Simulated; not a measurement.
# GaH− (doublet): one geometry, many settings at distance Ga1–H2 = 2.376 Å

Aim: run GaH− (doublet) at one geometry under a spread of methods and options, and see what each costs and gives.

The runs use an electronic-structure code, Gaussian basis; the settings change from run to run.

13 further runs of the same task are left out: 11 that didn't finish, 2 set aside as unsound or not needed.

## Step 1: The system

The geometry derives from a PBE0/def2-TZVPD stationary point (not a proven minimum). One bond is set to the value named and the two fragments are kept rigid. No spin-orbit coupling is included. The filled d shell of Ga may be among the frozen orbitals whatever the setting's name suggests; the logs give the count.

2 atoms, charge -1, spin multiplicity 2.

Atoms are counted from 1 here; the program's logs count them from 0.

No contacts short enough for the rule that draws bonds.

## Step 2: HF/def2-SVP

The input, in.yaml:

```yaml
crystal:
  periodic: [false, false, false]
  atoms:
    - {symbol: Ga, position_ang: [0.000000, 0.000000, 0.000000]}
    - {symbol: H, position_ang: [0.000000, 0.000000, 2.376000]}
basis:
  gaussian: {orbitals: def2-SVP}
total_charge: -1
magnetization: {spin_polarized: true, initial_magnetization: 1}
hamiltonian: {xc: hf}
accuracy: high
output: {forces: true, orbitals: {seedname: orbitals}}
```

On the command line:

```bash
$ dft run in.yaml --threads 1 --pin off --events-out ev --progress --plain --max-ram 2393MiB
```

Output:

```text
Functional definition: HF
  name "HF"
  cite "Fock, Z. Phys. 61, 126 (1930) doi:10.1007/BF01340294"
  parent pbe
  exchange = exact_x
  correlation = 0
584 factors; integrals over basis functions are off by at most 4.5e-9 eV
mean field evaluation 1: about -52340.5208 eV, gradient 7.7e0 eV
mean field evaluation 2: about -52340.5304 eV, gradient 7.6e0 eV
mean field evaluation 4: about -52341.1225 eV, gradient 1.1e0 eV
mean field evaluation 8: about -52341.1511 eV, gradient 5.7e-2 eV
mean field evaluation 16: about -52340.8326 eV, gradient 4.2e0 eV
mean field evaluation 32: about -52330.3085 eV, gradient 7.0e0 eV
mean field evaluation 64: about -52339.0437 eV, gradient 6.2e0 eV
mean field evaluation 96: about -52341.1511 eV, gradient 1.2e-3 eV
mean field -52341.15111261 eV, -1923.5018252820 hartree, gradient 4.5e-8 eV, S^2 0.770280; 1 other end points of the search recorded, 0 dependent functions left out
the calculation of the forces begins
reference -52341.15111261 eV, -1923.5018252820 hartree; 17, 16 occupied and 20, 21 virtual orbitals, 584 factors
Total energy: -52341.15111261 eV, -1923.5018252820 hartree
Atom 0 at     0.000000     0.000000     0.000000 Å, force    -0.000000    -0.000000     1.328338 eV/Å
Atom 1 at     0.000000     0.000000     2.376000 Å, force    -0.000000     0.000000    -1.328338 eV/Å
Dipole moment:     0.000000     0.000000    -0.827509 e Å
```

Wall time 0.69 s (1 thread of Arm Neoverse V2, shared host).

From the report: ⟨S²⟩ of the determinant 0.770 (pure doublet: 0.75).

## Step 3: CISD/def2-TZVP

The input, in.yaml:

```yaml
crystal:
  periodic: [false, false, false]
  atoms:
    - {symbol: Ga, position_ang: [0.000000, 0.000000, 0.000000]}
    - {symbol: H, position_ang: [0.000000, 0.000000, 2.376000]}
basis:
  gaussian: {orbitals: def2-TZVP}
total_charge: -1
magnetization: {spin_polarized: false, initial_magnetization: 1}
correlation: {active_space: {ras: {orbitals: [2, 1, 37], electrons: 5, max_holes: 2, max_particles: 2}, fixed_orbitals: true}}
```

Launched as before.

Output:

```text
Functional definition: HF
  name "HF"
  cite "Fock, Z. Phys. 61, 126 (1930) doi:10.1007/BF01340294"
  parent pbe
  exchange = exact_x
  correlation = 0
369 factors; integrals over basis functions are off by at most 1.5e-3 eV
mean field evaluation 1: about -52347.3747 eV, gradient 1.1e1 eV
mean field evaluation 2: about -52347.3764 eV, gradient 1.1e1 eV
mean field evaluation 4: about -52347.9568 eV, gradient 1.2e0 eV
mean field evaluation 8: about -52347.9713 eV, gradient 9.8e-5 eV
mean field evaluation 16: about -52347.9711 eV, gradient 1.9e-1 eV
mean field -52347.97131107 eV, -1923.7524629524 hartree, gradient 2.4e-6 eV, S^2 0.750000; 2 other end points of the search recorded, 0 dependent functions left out
reference -52347.97131107 eV, -1923.7524629524 hartree; 17, 16 occupied and 37, 38 virtual orbitals, 369 factors
state -52350.25500918 eV, -1923.8363873101 hartree
Total energy: -52350.25500918 eV, -1923.8363873101 hartree
```

Run time: 0.75 s. Hardware: 1 thread of Arm Neoverse V2, shared host.

From the report: 4,354 determinants.

## Step 4: MRCISD+Q(relaxed)(5,3)/aug-cc-pVDZ

The input, in.yaml:

```yaml
crystal:
  periodic: [false, false, false]
  atoms:
    - {symbol: Ga, position_ang: [0.000000, 0.000000, 0.000000]}
    - {symbol: H, position_ang: [0.000000, 0.000000, 2.376000]}
basis:
  gaussian: {orbitals: aug-cc-pVDZ}
total_charge: -1
magnetization: {spin_polarized: false, initial_magnetization: 1}
correlation: {method: fic_mrcisd_q_relaxed, electrons: outside_noble_gas, active_space: {window: {electrons: 5, orbitals: 3}}}
scf: {lower_state_search: full}
```

Launched as before.

Output, cut to the lines that bear on the results:

```text
Functional definition: HF
  name "HF"
  cite "Fock, Z. Phys. 61, 126 (1930) doi:10.1007/BF01340294"
  parent pbe
[...]
493 factors; integrals over basis functions are off by at most 5.4e-4 eV
[...]
mean field -52347.37738520 eV, -1923.7306365792 hartree, gradient 9.5e-6 eV, S^2 0.750000; 15 other end points of the search recorded, 0 dependent functions left out
reference -52347.37738520 eV, -1923.7306365792 hartree; 17, 16 occupied and 28, 29 virtual orbitals, 493 factors
state -52347.37738520 eV, -1923.7306365792 hartree
contracted CI cycle   1: correlation 0.00000000 eV, 0.0000000000 hartree, residual 8.44e0 eV
contracted CI cycle   2: correlation -2.14674570 eV, -0.0788914493 hartree, residual 1.92e0 eV
contracted CI cycle   3: correlation -2.27693589 eV, -0.0836758504 hartree, residual 5.85e-1 eV
contracted CI cycle   4: correlation -2.29205094 eV, -0.0842313184 hartree, residual 2.19e-1 eV
contracted CI cycle   5: correlation -2.29380536 eV, -0.0842957923 hartree, residual 8.37e-2 eV
contracted CI cycle   6: correlation -2.29402319 eV, -0.0843037974 hartree, residual 2.90e-2 eV
contracted CI cycle   7: correlation -2.29405343 eV, -0.0843049085 hartree, residual 1.02e-2 eV
contracted CI cycle   8: correlation -2.29405680 eV, -0.0843050325 hartree, residual 3.68e-3 eV
contracted CI cycle   9: correlation -2.29405725 eV, -0.0843050491 hartree, residual 1.17e-3 eV
contracted CI cycle  10: correlation -2.29405731 eV, -0.0843050511 hartree, residual 3.67e-4 eV
state -52347.37738520 eV, -1923.7306365792 hartree; corrected -52349.90980249 eV, -1923.8237011982 hartree
Total energy: -52349.90980249 eV, -1923.8237011982 hartree
```

It took 2.7 s on 1 thread of Arm Neoverse V2, shared host.

From the report: 1 determinant; active occupations 2.00, 2.00, 1.00.

## Step 5: CCSD(T) on ROHF/x2c-TZVPPall

The input, in.yaml:

```yaml
crystal:
  periodic: [false, false, false]
  atoms:
    - {symbol: Ga, position_ang: [0.000000, 0.000000, 0.000000]}
    - {symbol: H, position_ang: [0.000000, 0.000000, 2.376000]}
basis:
  gaussian: {orbitals: x2c-TZVPPall}
total_charge: -1
magnetization: {spin_polarized: false, initial_magnetization: 1}
correlation: {method: ccsd_t, electrons: outside_noble_gas}
scf: {lower_state_search: off}
output: {forces: true}
```

Same command.

Output, cut to the lines that bear on the results:

```text
Functional definition: HF
  name "HF"
  cite "Fock, Z. Phys. 61, 126 (1930) doi:10.1007/BF01340294"
  parent pbe
[...]
389 factors; integrals over basis functions are off by at most 1.2e-3 eV
[...]
mean field -52863.70872460 eV, -1942.7054633204 hartree, gradient 2.9e-6 eV, S^2 0.750000; 0 other end points of the search recorded, 0 dependent functions left out
14 core orbitals not correlated: weight in the atoms' cores, before any rotation towards them, 1.000 or more for the frozen orbitals, at most 0.000 for the correlated occupied ones
reference -52863.70872460 eV, -1942.7054633204 hartree; 3, 2 occupied and 45, 46 virtual orbitals, 389 factors
second order -1.86140746 eV of doubles, -0.04822122 eV of singles
cycle   1  -2.27753481 eV  change   -3.7e-1 eV  update   6.7e-2
[...]
cycle  14  -2.48140084 eV  change   -7.6e-8 eV  update   5.3e-7
perturbative correction -0.07333719 eV, -0.0026950919 hartree
[...]
Total energy: -52866.26346263 eV, -1942.7993482112 hartree
Relativity: scalar
Atom 0 at     0.000000     0.000000     0.000000 Å, force     0.000000    -0.000000     1.218941 eV/Å
Atom 1 at     0.000000     0.000000     2.376000 Å, force    -0.000000    -0.000000    -1.218941 eV/Å
Dipole moment:    -0.000000    -0.000000    -0.814777 e Å
Checks for a lower state left out: starts, cluster_reference, orbital_swaps, neighbouring_geometries, increment
```

Run time: 2 s. Hardware: 1 thread of Arm Neoverse V2, shared host.

From the report: correlation -2.5547 eV; T1 0.029; largest double amplitude 0.12.

## Step 6: CCSDT(Q)/B on UHF/def2-mTZVP

The input, in.yaml:

```yaml
crystal:
  periodic: [false, false, false]
  atoms:
    - {symbol: Ga, position_ang: [0.000000, 0.000000, 0.000000]}
    - {symbol: H, position_ang: [0.000000, 0.000000, 2.376000]}
basis:
  gaussian: {orbitals: def2-mTZVP}
total_charge: -1
magnetization: {spin_polarized: true, initial_magnetization: 1}
correlation: {method: ccsdt_q_b, electrons: outside_noble_gas}
scf: {omitted_lower_state_checks: [cluster_reference]}
output: {forces: true}
```

The command is unchanged.

Output, cut to the lines that bear on the results:

```text
Functional definition: HF
  name "HF"
  cite "Fock, Z. Phys. 61, 126 (1930) doi:10.1007/BF01340294"
  parent pbe
[...]
568 factors; integrals over basis functions are off by at most 9.2e-8 eV
[...]
mean field -52347.99740653 eV, -1923.7534219430 hartree, gradient 1.2e-6 eV, S^2 0.767058; 6 other end points of the search recorded, 0 dependent functions left out
14 core orbitals not correlated: weight in the atoms' cores, before any rotation towards them, 1.000 or more for the frozen orbitals, at most 0.000 for the correlated occupied ones
reference -52347.99740653 eV, -1923.7534219430 hartree; 3, 2 occupied and 22, 23 virtual orbitals, 568 factors
second order -1.33524813 eV of doubles, -0.00000000 eV of singles
cycle   1  -1.68866168 eV  change   -3.5e-1 eV  update   7.5e-2
[...]
cycle  17  -2.00244080 eV  change   -3.9e-8 eV  update   1.9e-7
perturbative correction -0.00098524 eV, -0.0000362068 hartree
[...]
Total energy: -52350.00083257 eV, -1923.8270464918 hartree
Atom 0 at     0.000000     0.000000     0.000000 Å, force     0.000000    -0.000000     1.127178 eV/Å
Atom 1 at     0.000000     0.000000     2.376000 Å, force     0.000000    -0.000000    -1.127178 eV/Å
Dipole moment:    -0.000000     0.000000    -0.734784 e Å
Checks for a lower state left out: cluster_reference
```

Run time: 8.5 s. Hardware: 1 thread of Arm Neoverse V2, shared host.

From the report: ⟨S²⟩ of the determinant 0.767 (pure doublet: 0.75); correlation -2.0034 eV; T1 0.030; largest double amplitude 0.14.

## Step 7: The runs in one table

Where basis and cores are those of an earlier FCI/aug-cc-pVDZ run (-52349.8640 eV), and the state is the same kind, the miss against it is given.

```
                             level         correlated  functions  energy (eV)  from FCI (meV)    time
                       HF/def2-SVP                            37  -52341.1511                  0.69 s
                    CISD/def2-TZVP  outside noble gas         54  -52350.2550                  0.75 s
MRCISD+Q(relaxed)(5,3)/aug-cc-pVDZ  outside noble gas         45  -52349.9098           -45.8   2.7 s
      CCSD(T) on ROHF/x2c-TZVPPall  outside noble gas         62  -52866.2635                     2 s
      CCSDT(Q)/B on UHF/def2-mTZVP  outside noble gas         39  -52350.0008                   8.5 s
```

## Step 8: Summary of results

| quantity | value |
| --- | --- |
| runs | 5 |
| quickest | HF/def2-SVP, 0.69 s |
| slowest | CCSDT(Q)/B on UHF/def2-mTZVP, 8.5 s |

In words: Total energies in different bases, with other cores or another treatment of relativity can't be set against each other. CCSDT(Q)/B on UHF/def2-mTZVP took 12 times as long as HF/def2-SVP; the jobs differ in more than the method.
